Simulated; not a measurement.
# Ni on Ti2C (101)

This session takes Ti2C and sets out to prepare the clean (101) slab, then compare the adsorption sites of Ni.

Method: DFT PBE, scalar-relativistic, plane waves, PAW.

1 further run of the same task is left out (set aside as unsound or not needed).

### 1 The starting structure

Symmetry: R-3m, No. 166, trigonal system. Conventional cell: a = 3.084 Å, b = 3.084 Å, c = 14.482 Å, α = 90.00°, β = 90.00°, γ = 120.00°. Around Ti (site symmetry 3m) lie 3 C at 2.11 Å. Around C (site symmetry -3m) lie 6 Ti at 2.11 Å.

Coordinates:

```xyz
3
Lattice="1.5418 0.8901 4.8273 -1.5418 0.8901 4.8273 0.0000 -1.7803 4.8273" Properties=species:S:1:pos:R:3 pbc="T T T"
Ti    0.0000    0.0000    3.5526
Ti    0.0000    0.0000   10.9294
C     0.0000    0.0000    7.2410
```

It goes back to an entry of the Materials Project, which need not be the stable form.

It is the result of an earlier relaxation at this level (volume 13.25 Å³/atom; gap on the mesh: none (metal)).

### 2 Cutting the slab

Planes are indexed in the bulk's conventional cell (R-3m (No. 166)), a = 3.084 Å, b = 3.084 Å, c = 14.482 Å, α = 90.00°, β = 90.00°, γ = 120.00°.

A (101) slab, 6.6 Å thick as cut, with 17 Å of vacuum, in a 2×1 surface cell; its outer planes are Ti (top) and Ti (bottom).

The slab as cut. Its planes from the bottom up:

| plane | atoms per cell | height over the lowest (Å) |
| --- | --- | --- |
| 1 | Ti2 | 0.00 |
| 2 | C2 | 0.67 |
| 3 | Ti2 | 1.34 |
| 4 | Ti2 | 2.63 |
| 5 | C2 | 3.29 |
| 6 | Ti2 | 3.96 |
| 7 | Ti2 | 5.25 |
| 8 | C2 | 5.92 |
| 9 | Ti2 | 6.59 |

### 3 The clean surface, relaxed

input.yaml

```yaml
crystal:
  lattice:
    - [6.1670288694, 0.0, 0.0]
    - [-1.5417572173, 4.9087090373, 0.0]
    - [0.0, 0.0, 23.5899640328]
  atoms:
    - { symbol: Ti, position: [0.5967311657, 0.3869246627, 0.3603227198] }
    - { symbol: Ti, position: [0.0967311657, 0.3869246627, 0.3603227198] }
    - { symbol: C, position: [0.4119937764, 0.6479751058, 0.388676009] }
    - { symbol: C, position: [0.9119937764, 0.6479751058, 0.388676009] }
    - { symbol: Ti, position: [0.7272563872, 0.9090255488, 0.4170292983] }
    - { symbol: Ti, position: [0.2272563872, 0.9090255488, 0.4170292983] }
    - { symbol: Ti, position: [0.8713936833, 0.4855747332, 0.4716467107] }
    - { symbol: Ti, position: [0.3713936833, 0.4855747332, 0.4716467107] }
    - { symbol: C, position: [0.6866562941, 0.7466251763, 0.5] }
    - { symbol: C, position: [0.1866562941, 0.7466251763, 0.5] }
    - { symbol: Ti, position: [0.0019189048, 0.0076756193, 0.5283532893] }
    - { symbol: Ti, position: [0.5019189048, 0.0076756193, 0.5283532893] }
    - { symbol: Ti, position: [0.1460562009, 0.5842248037, 0.5829707017] }
    - { symbol: Ti, position: [0.6460562009, 0.5842248037, 0.5829707017] }
    - { symbol: C, position: [0.9613188117, 0.8452752468, 0.611323991] }
    - { symbol: C, position: [0.4613188117, 0.8452752468, 0.611323991] }
    - { symbol: Ti, position: [0.2765814225, 0.1063256898, 0.6396772802] }
    - { symbol: Ti, position: [0.7765814225, 0.1063256898, 0.6396772802] }
basis:
  ecutwfc: 420
kpoints:
  mp_grid: { grid: [5, 6, 1] }
hamiltonian:
  xc: pbe
scf:
  occupations: { method: gaussian, width: 0.1 }
output:
  forces: true
  eigenvalues: true
  write_density: true
  write_potential: true
  elf: true
  volumetric_format: npy
relax:
  adjacent_minimum: "off"
  f_tol: 0.03
  max_steps: 70
  constraints: [{ sites: [0, 1, 2, 3, 4, 5, 6, 7] }]
efield:
  axis: 3
  dipole_correction: true
  ramp_width: 0.04
```

On the command line:

```
dft run input.yaml --threads 2 --pin off --max-ram 5120MiB --backend cpu --events-out ev --progress --plain --runs-dir out
```

What it wrote:

```text
Warning: RAYON_NUM_THREADS=2 ignored (pool sized by the plan → 2); use --threads N
Engine: dft, x86_64-unknown-linux-gnu
Pseudopotentials: kind: paw
Pseudopotential: Ti, paw, valence charge 12, recommended cutoff 420 eV (normal), Ti.paw
Pseudopotential: C, paw, valence charge 4, recommended cutoff 420 eV (normal), C.paw
Functional definition: PBE
  parameter kappa = 0.804
  parameter beta = 0.06672455060314922
  exchange = pbe_x(kappa = kappa, mu = beta*pi^2/3)
  correlation = pbe_c(beta = beta)
Crystal: 18 atoms, lattice volume = 714.119 Å³
Basis set: ecut = 420 eV, 14015 PW (Γ), exchange–correlation on 90×72×320 points (8 copies of the dense FFT grid, shifted against one another)
Bands: 102, of which v1, the nominal top of the filled ones, is band 84 counted from 1 (83 counted from 0)
Symmetry: 2 space group operations
k-points: 16 of 30 (time reversal used)
Non-local potential: Ti, projectors of the file, l = 0: 3, l = 1: 2, l = 2: 3, l = 3: 1
Non-local potential: C, projectors of the file, l = 0: 2, l = 1: 2, l = 2: 1
PAW form: soft (Blöchl's): semilocal exchange-correlation on the pseudo side does not see the compensation charge
PAW one-centre angular grid: Ti, 590 points (default); XC on 64 Gauss nodes
PAW one-centre angular grid: C, 110 points (default); XC on 64 Gauss nodes
Initial density: superposition of atomic densities (neutral atoms: chi_scale 0, normalization atom), corrected by the library's trained network
Initial wavefunctions: pseudopotential atomic-orbital guess
Functional: x = pbe(κ = 0.804, μ = 0.2195149727645171), c = pbe(β = 0.06672455060314922)
SCF iter   1: F=—  HF=-31503.393742 eV  |F-HF|=—  |Δ(HF+E_count)|=         —  Δρ=6.78e-3  dr2=7.14e-1  ethr=1.77e-3  p=0.000 e·Å  D=2.84e-12 V/Å  ΔV_dip=-0.00 eV  dr2_dipole=3.93e-8  V_vac-E_F(+/−)=3.12/3.12 eV  ⟨swp⟩=8.4  Hψ=7469  notcnv=0
efield: sawtooth ramp at fractional position 0.9800 (placed from the atoms, in the widest stretch of the axis that holds none; the zero of the levels goes with the place), width 0.0400; the density the first Hamiltonian is built on has a dipole p = 0.000 e·Å; the dipole correction subtracts the counter field D = 2.84e-12 V/Å, which shifts the + side's vacuum level by -0.00 eV against the − side's; the planar-averaged density in the ramp window peaks in size at 2.4e-5 e/Å³
preconditioner: auto → LDOS  [metal: Δε(μ)=0.017 eV  Ē_g=4.384 eV  σ=0.100 eV  W_gap=0.10  n_scr=112 (ndim 8)  ℏωp=11.8 eV  f_vac=0.580  D(μ)=16.06/eV (n_scr^D=94)  β→1.0]
SCF iter   2: F=—  HF=-31503.410273 eV  |F-HF|=—  |Δ(HF+E_count)|=   1.65e-2  Δρ=5.84e-3  dr2=7.94e-1  ethr=4.25e-4  p=0.000 e·Å  D=1.02e-5 V/Å  ΔV_dip=-0.00 eV  dr2_dipole=1.24e-10  V_vac-E_F(+/−)=3.17/3.17 eV  ⟨swp⟩=2.4  Hψ=2670  notcnv=0  defer=81
SCF iter   3: F=—  HF=-31503.354911 eV  |F-HF|=—  |Δ(HF+E_count)|=   5.54e-2  Δρ=1.16e-3  dr2=1.79e-2  ethr=4.25e-4  p=0.000 e·Å  D=1.33e-6 V/Å  ΔV_dip=-0.00 eV  dr2_dipole=7.16e-8  V_vac-E_F(+/−)=3.19/3.19 eV  ⟨swp⟩=2.0  Hψ=2238  notcnv=0  defer=81
SCF iter   4: F=—  HF=-31503.355873 eV  |F-HF|=—  |Δ(HF+E_count)|=   9.62e-4  Δρ=8.96e-4  dr2=8.98e-3  ethr=1.06e-5  p=-0.000 e·Å  D=-1.08e-6 V/Å  ΔV_dip=0.00 eV  dr2_dipole=4.10e-8  V_vac-E_F(+/−)=3.21/3.21 eV  ⟨swp⟩=2.0  Hψ=2217  notcnv=0  defer=73
SCF iter   5: F=—  HF=-31503.354699 eV  |F-HF|=—  |Δ(HF+E_count)|=   1.17e-3  Δρ=2.31e-4  dr2=1.09e-3  ethr=5.34e-6  p=-0.000 e·Å  D=-9.52e-7 V/Å  ΔV_dip=0.00 eV  dr2_dipole=6.79e-9  V_vac-E_F(+/−)=3.22/3.22 eV  ⟨swp⟩=2.0  Hψ=2119  notcnv=0  defer=73
SCF iter   6: F=—  HF=-31503.354865 eV  |F-HF|=—  |Δ(HF+E_count)|=   1.66e-4  Δρ=1.01e-4  dr2=2.04e-4  ethr=6.48e-7  p=-0.000 e·Å  D=-8.97e-7 V/Å  ΔV_dip=0.00 eV  dr2_dipole=2.33e-9  V_vac-E_F(+/−)=3.24/3.24 eV  ⟨swp⟩=2.0  Hψ=1757  notcnv=0  defer=71
SCF iter   7: F=-31503.354893 eV  HF=-31503.354898 eV  |F-HF|=4.87e-6  |Δ(HF+E_count)|=   3.28e-5  Δρ=3.36e-5  dr2=1.43e-5  ethr=1.34e-8  p=-0.000 e·Å  D=-5.79e-7 V/Å  ΔV_dip=0.00 eV  dr2_dipole=1.71e-9  V_vac-E_F(+/−)=3.25/3.25 eV  ⟨swp⟩=22.6  Hψ=15755  notcnv=0
SCF 1 converged in 7 iterations: F = -31503.354893 eV  dr2 = 1.43e-5
relax step   1: F+E_penalty+E_count = -31503.35489333 eV  Δ(F+E_penalty+E_count) = +0.000e0 eV  max|allowed force component| = 1.270e0 eV/Å  Δτ_max = 0.0000 Å  (7 SCF iters, dr2 threshold 2.25e-5 eV, accepted)
[... 14 lines left out ...]
relax step   2: F+E_penalty+E_count = -31503.69797354 eV  Δ(F+E_penalty+E_count) = -3.431e-1 eV  max|allowed force component| = 7.844e-1 eV/Å  Δτ_max = 0.1941 Å  (8 SCF iters, dr2 threshold 1.00e-4 eV, accepted)
[... 9 lines left out ...]
relax step   3: F+E_penalty+E_count = -31503.78298706 eV  Δ(F+E_penalty+E_count) = -8.501e-2 eV  max|allowed force component| = 1.622e-1 eV/Å  Δτ_max = 0.0841 Å  (6 SCF iters, dr2 threshold 3.85e-5 eV, accepted)
[... 12 lines left out ...]
relax step   4: F+E_penalty+E_count = -31503.79103324 eV  Δ(F+E_penalty+E_count) = -8.046e-3 eV  max|allowed force component| = 3.659e-2 eV/Å  Δτ_max = 0.0247 Å  (8 SCF iters, dr2 threshold 1.64e-6 eV, accepted)
[... 10 lines left out ...]
relax step   5: F+E_penalty+E_count = -31503.79152385 eV  Δ(F+E_penalty+E_count) = -4.906e-4 eV  max|allowed force component| = 1.440e-2 eV/Å  Δτ_max = 0.0157 Å  (7 SCF iters, accepted)
WARN: The output density's exchange-correlation potential varies sharply where the density is thin. Do not read a vacuum level from v_tot or v_xc, or from such a field of the output density. On a cell that repeats whose density bears no net charge and no dipole along the vacuum's axis use v_es (v_loc + v_h of the components); under efield.dipole_correction with no amplitude use v_es + v_field, which holds any external_charges[].barrier, or the levels of the report's work_function block, which leave it out; under a non-zero efield.amplitude the vacuum is tilted and has no level; on a cell that repeats and bears such a dipole with no correction it is tilted too, and efield.dipole_correction with no amplitude gives each side of its ramp a level where efield: is served; in a cell that repeats whose density bears a net charge (total_charge, or a fill off its count) it is curved and has none; of a slab under crystal.periodic whose density bears no net charge use v_es, which has a level on each side, short of where the two are joined; of another it falls or rises all the way out and has none; of a slab beside external_charges read slab_vacuum_level instead, which it has where they leave it neutral. The grid or the basis barely resolves most such structure, and the values can differ between equally converged runs; as a rule a tighter scf.convergence.dr2_threshold does not remove it. Where the density itself ripples (under the LDA too) a higher basis.ecutwfc lessens it. The files hold the spikes' plane waves up to the density's cutoff. Files: v_tot_of_output_density and the like, and their columns of v_z.tsv (output.write_potential); v_xc_of_output_density and the like, and their columns of v_comp_z.tsv (output.write_potential_components). Measured: with its Gaussian average of σ = 0.25 Å subtracted twice, the exchange-correlation potential is over 0.1 eV at 634 of the grid points where the equally averaged density (valence and model cores) is under 1e-3 e/Å³, and 0.321 eV at the most among them, at an averaged density of 4.3e-8 e/Å³. The input density's (outcome.potential() and, of a run that writes arrays, v_tot and v_xc) is over 0.1 eV, so measured, at 5 points of its own thin density, 0.115 eV at the most. See output.write_potential in the manual, Limitations
SCF converged after 7 iterations
Free energy (F): -31503.791524 eV
Harris-Foulkes:  -31503.791524 eV  (|F-HF|=7.57e-10)
Internal energy: -31503.720772 eV  (E = F + TS)
E sigma→0 (E₀):  -31503.756148 eV
Entropy (-TS):   -0.070751 eV (-3.931 meV/atom)
Fermi energy:    2.373843 eV
Dipole field:    D = 0.001245 V/Å  (p = 0.004915 e·Å, saw-weighted, corrected)
Work function:   Φ+ = 3.2130 eV   Φ− = 3.2424 eV
Levels:          The Fermi level and band energies are counted from a zero that moves with the ramp; work functions are not
--- Per-component energies (eV) ---
  E_band       = -3600.224794
  E_kinetic    = 3791.105636
  E_local      = -161415.606060  (includes V_loc(G=0)·N_el)
  E_nonlocal   = 249.287476
  E_hartree    = 78837.434992
  E_xc         = -1457.009267
  E_vxc        = -1819.292831  (∫ρ·V_xc dr)
  E_paw        = -13159.682537  (= ΣΔE_a)
  E_vpaw       = -2080.560339  (= ΣTr[D̂ρ^β])
  E_aug_tail   = 0.001584  (compensation charges beyond the density's cutoff)
  E_efield     = 0.000003  (sawtooth field / dipole correction)
  E_vefield    = 0.005280  (∫n·V_field dr)
  E_ewald      = 61650.747400
  E_smearing   = -0.070751  (= −TS)
  E_closure    = -0.000000  (closes the sum)
  Σ components = -31503.791524   (vs F -31503.791524, Δ=0.00e0)
--- Forces (eV/Å), atoms counted from 1 ---
  atom   1  Ti    -0.00087872     0.94820281     1.13042307
  atom   2  Ti    -0.00087872     0.94820281     1.13042307
  atom   3  C      0.00028472    -0.42185716    -1.22754423
  atom   4  C      0.00028472    -0.42185716    -1.22754423
  atom   5  Ti     0.00162990    -0.34294069    -0.00093011
  atom   6  Ti     0.00162990    -0.34294069    -0.00093011
  atom   7  Ti    -0.00097153    -0.18027173     0.10023938
  atom   8  Ti    -0.00097153    -0.18027173     0.10023938
  atom   9  C      0.00000865    -0.00713204    -0.00316617
  atom  10  C      0.00000865    -0.00713204    -0.00316617
  atom  11  Ti    -0.00007800     0.00350109     0.00744906
  atom  12  Ti    -0.00007800     0.00350109     0.00744906
  atom  13  Ti     0.00000976    -0.01440186    -0.00867094
  atom  14  Ti     0.00000976    -0.01440186    -0.00867094
  atom  15  C      0.00017280     0.00743399     0.00314999
  atom  16  C      0.00017280     0.00743399     0.00314999
  atom  17  Ti    -0.00017674     0.00745951    -0.00091284
  atom  18  Ti    -0.00017674     0.00745951    -0.00091284
  max |Σ_I F_I| component: 7.44e-5 eV/Å
--- Band table (eV; the first three rows and the last of 16) ---
  k-point 0: bands = ["-54.8264", "-54.8047", "-54.5931", "-54.5676", "-54.3558", "-54.3138", "-54.3050", "-54.2887", "-54.2557", "-54.2452", "-54.1927", "-54.1795", "-31.2888", "-31.2640", "-31.1320", "-31.0968", "-31.0876", "-31.0648", "-31.0504", "-30.9544", "-30.9289", "-30.8792", "-30.8553", "-30.8129", "-30.7983", "-30.7922", "-30.7355", "-30.7224", "-30.6817", "-30.6497", "-30.6314", "-30.5790", "-30.5637", "-30.5514", "-30.5301", "-30.5119", "-30.4980", "-30.4931", "-30.4692", "-30.4517", "-30.4491", "-30.4454", "-30.4406", "-30.4284", "-30.3923", "-30.3522", "-30.3428", "-30.3389", "-8.6558", "-7.8818", "-7.5865", "-7.5314", "-7.1532", "-7.1452", "-2.2532", "-2.0477", "-1.9437", "-1.8592", "-1.4325", "-1.3858", "-0.8899", "-0.7815", "-0.5939", "-0.4527", "-0.3985", "-0.3700", "-0.1918", "-0.1399", "-0.0058", "0.0293", "0.1513", "0.1736", "0.3369", "0.9242", "1.1229", "1.2420", "1.2708", "1.2880", "1.5931", "1.8255", "1.8848", "2.0342", "2.1901", "2.2882", "2.3664", "2.5765", "2.7099", "2.8580", "2.8645", "2.8970", "2.9833", "3.0724", "3.1987", "3.4109", "3.4598", "3.4758", "3.7225", "3.8028", "3.8448", "3.9549", "3.9946", "4.2392"]
[... 3 lines left out ...]
--- Relaxed structure (5 steps of the walk, 5 accepted, 0 SCFs on fresh bases) ---
  F+E_penalty+E_count = -31503.79152385 eV   max|allowed force component| = 1.440e-2 eV/Å
  atoms:
    - { symbol: Ti, position: [0.5967311656999998, 0.3869246627, 0.3603227198] }
    - { symbol: Ti, position: [0.0967311657, 0.3869246627, 0.3603227198] }
    - { symbol: C, position: [0.4119937764, 0.6479751058000001, 0.388676009] }
    - { symbol: C, position: [0.9119937764, 0.6479751058000001, 0.388676009] }
    - { symbol: Ti, position: [0.7272563872, 0.9090255488, 0.4170292983] }
    - { symbol: Ti, position: [0.22725638719999997, 0.9090255488, 0.4170292983] }
    - { symbol: Ti, position: [0.8713936833, 0.48557473320000005, 0.47164671069999997] }
    - { symbol: Ti, position: [0.37139368330000005, 0.48557473320000005, 0.47164671069999997] }
    - { symbol: C, position: [0.6864040443877338, 0.7456806750776145, 0.49901776904136064] }
    - { symbol: C, position: [0.1864040443877339, 0.7456806750776145, 0.49901776904136064] }
    - { symbol: Ti, position: [0.0013430132135814879, 0.005449760241065114, 0.5296031985707252] }
    - { symbol: Ti, position: [0.5013430132135815, 0.005449760241065114, 0.5296031985707252] }
    - { symbol: Ti, position: [0.14430623361216005, 0.5773566375420485, 0.5811743329071564] }
    - { symbol: Ti, position: [0.64430623361216, 0.5773566375420485, 0.5811743329071564] }
    - { symbol: C, position: [0.9548888113484322, 0.8195374842308881, 0.6160225660942531] }
    - { symbol: C, position: [0.4548888113484322, 0.8195374842308881, 0.6160225660942531] }
    - { symbol: Ti, position: [0.2709328427142905, 0.08368066064857149, 0.6315054637819676] }
    - { symbol: Ti, position: [0.7709328427142904, 0.08368066064857149, 0.6315054637819676] }
```

Wall time 16 min (2 threads of Intel Xeon at 2.50GHz (Skylake/Cascade Lake), shared host); peak memory 1.7 GiB.

The steps of the relaxation:

| step | E - E(step 1) (eV/cell) | largest force component (eV/Å) |
| --- | --- | --- |
| 1 | 0.0000 | 1.2700 |
| 2 | -0.3431 | 0.7844 |
| 3 | -0.4281 | 0.1622 |
| 4 | -0.4361 | 0.0366 |
| 5 | -0.4366 | 0.0144 |

Step 1 is the start.

The cell repeats along c, and a dipole correction in the vacuum removes the field between the copies.

Atoms 1, 2, 3, 4, 5, 6, 7, 8 (counted from 1; the input counts from 0) are held at their places.

This gives work function 3.21 eV (top face), 3.24 eV (bottom face).

Plane-averaged electrostatic potential energy of an electron across the slab, counted from the Fermi level:

z (Å), V (eV) and a bar:
```
     2.65       3.24 ##############################
     2.95       3.24 ##############################
     3.24       3.24 ##############################
     3.83       3.24 ##############################
     4.13       3.24 ##############################
     4.42       3.23 ##############################
     4.72       3.23 ##############################
     5.31       3.20 ##############################
     5.60       3.17 ##############################
     5.90       3.11 ##############################
     6.19       3.01 ##############################
     6.78       2.57 #############################
     7.08       2.10 ############################
     7.37       1.31 ##########################
     7.67      -0.27 #######################
     8.26      -4.68 ##############
     8.55      -6.33 ##########
     8.85      -8.73 #####
     9.14     -10.31 ##
     9.73      -6.89 #########
    10.03      -5.78 ############
    10.32      -5.50 ############
    10.62      -5.54 ############
    11.21      -6.95 #########
    11.50      -9.09 #####
    11.79     -10.18 ###
    12.09      -8.67 ######
    12.68      -6.03 ###########
    12.97      -6.14 ###########
    13.27      -6.11 ###########
    13.56      -6.11 ###########
    14.15      -9.33 ####
    14.45     -11.41 
    14.74     -10.20 ##
    15.04      -6.94 #########
    15.63      -1.05 #####################
    15.92       1.08 ##########################
    16.22       2.04 ############################
    16.51       2.56 #############################
    17.10       3.00 ##############################
    17.40       3.09 ##############################
    17.69       3.15 ##############################
    17.99       3.18 ##############################
    18.58       3.20 ##############################
    18.87       3.21 ##############################
    19.17       3.21 ##############################
    19.46       3.21 ##############################
    20.05       3.21 ##############################
    20.35       3.21 ##############################
    20.64       3.21 ##############################
```

Density in a lattice plane of the grid's cell (edges 6.17 and 23.59 Å, at 0.005 of the third edge), which holds Ti.

Ten even steps from ' ' (0.00 e/Å³) to '@' (5.57 e/Å³):
```
            
            
            
            
            
            
  ::::  ::::
            
@@    @@    
--    --    
            
  ..::  ....
            
            
            
            
            
            
            
            
```
Columns run along the first of these edges and rows up along the second, over one cell in 6 and 20 even steps from the bottom left corner. Atoms in the plane (fractional): Ti at (0.00, 0.53), Ti at (0.50, 0.53).

ELF in the same plane.

Ten even steps from ' ' (0.00) to '@' (0.67):
```
            
            
            
            
            
--    --    
@@****@@****
@@::::@@::::
%%....%%....
%%----%%----
++....==....
++****++****
++----++----
--====--====
............
            
            
            
            
            
```
Columns run along the first of these edges and rows up along the second, over one cell in 6 and 20 even steps from the bottom left corner. Atoms in the plane (fractional): Ti at (0.00, 0.53), Ti at (0.50, 0.53).

Both are smooth fields of the valence electrons: close to the nuclei they are not physical.

Maxima of ELF outside the ion cores: 0.85 beside C, off the lines to its neighbours, 0.8 Å from C; 0.82 on the C–Ti line, 0.7 Å from C; 0.80 in the shell around C, 0.7 Å from C.

(Continued in part 2 of 2.)
